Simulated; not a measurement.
GaGe: equation of state with LDA

GaGe:

```
CELL_PARAMETERS angstrom
0.00000 2.89784 2.89784
2.89784 0.00000 2.89784
2.89784 2.89784 0.00000
ATOMIC_POSITIONS crystal
Ge 0.00000 0.00000 0.00000
Ga 0.25000 0.25000 0.25000
```

The cell comes from a database or a generator and needn't be the stable form of this composition.

- Program: an electronic-structure code
- Task: equation of state
- Functional: LDA
- Potentials or basis: built-in PAW
- Cutoff: 420 eV
- Density cutoff: 1680 eV
- k mesh: 8 × 8 × 8
- Occupations: fermi-dirac, width 0.05 eV
- Spin: no spin polarisation

```yaml
Equilibrium_volume: "22.43 Å³/atom (rough: see the caveat)"
Bulk_modulus: 61 GPa (rough)
```

Energy against volume, from the lowest point:
```csv
volume (Å³/atom),energy (meV/atom)
22.875,0.00
23.361,5.20
23.848,13.57
24.335,24.77
24.821,38.43
25.308,54.28
25.795,72.04
```

All runs of the series together: 13 s on 2 threads of Arm Neoverse V1 (shared host).

Caveat: the minimum lies near or beyond the end of the volumes run.
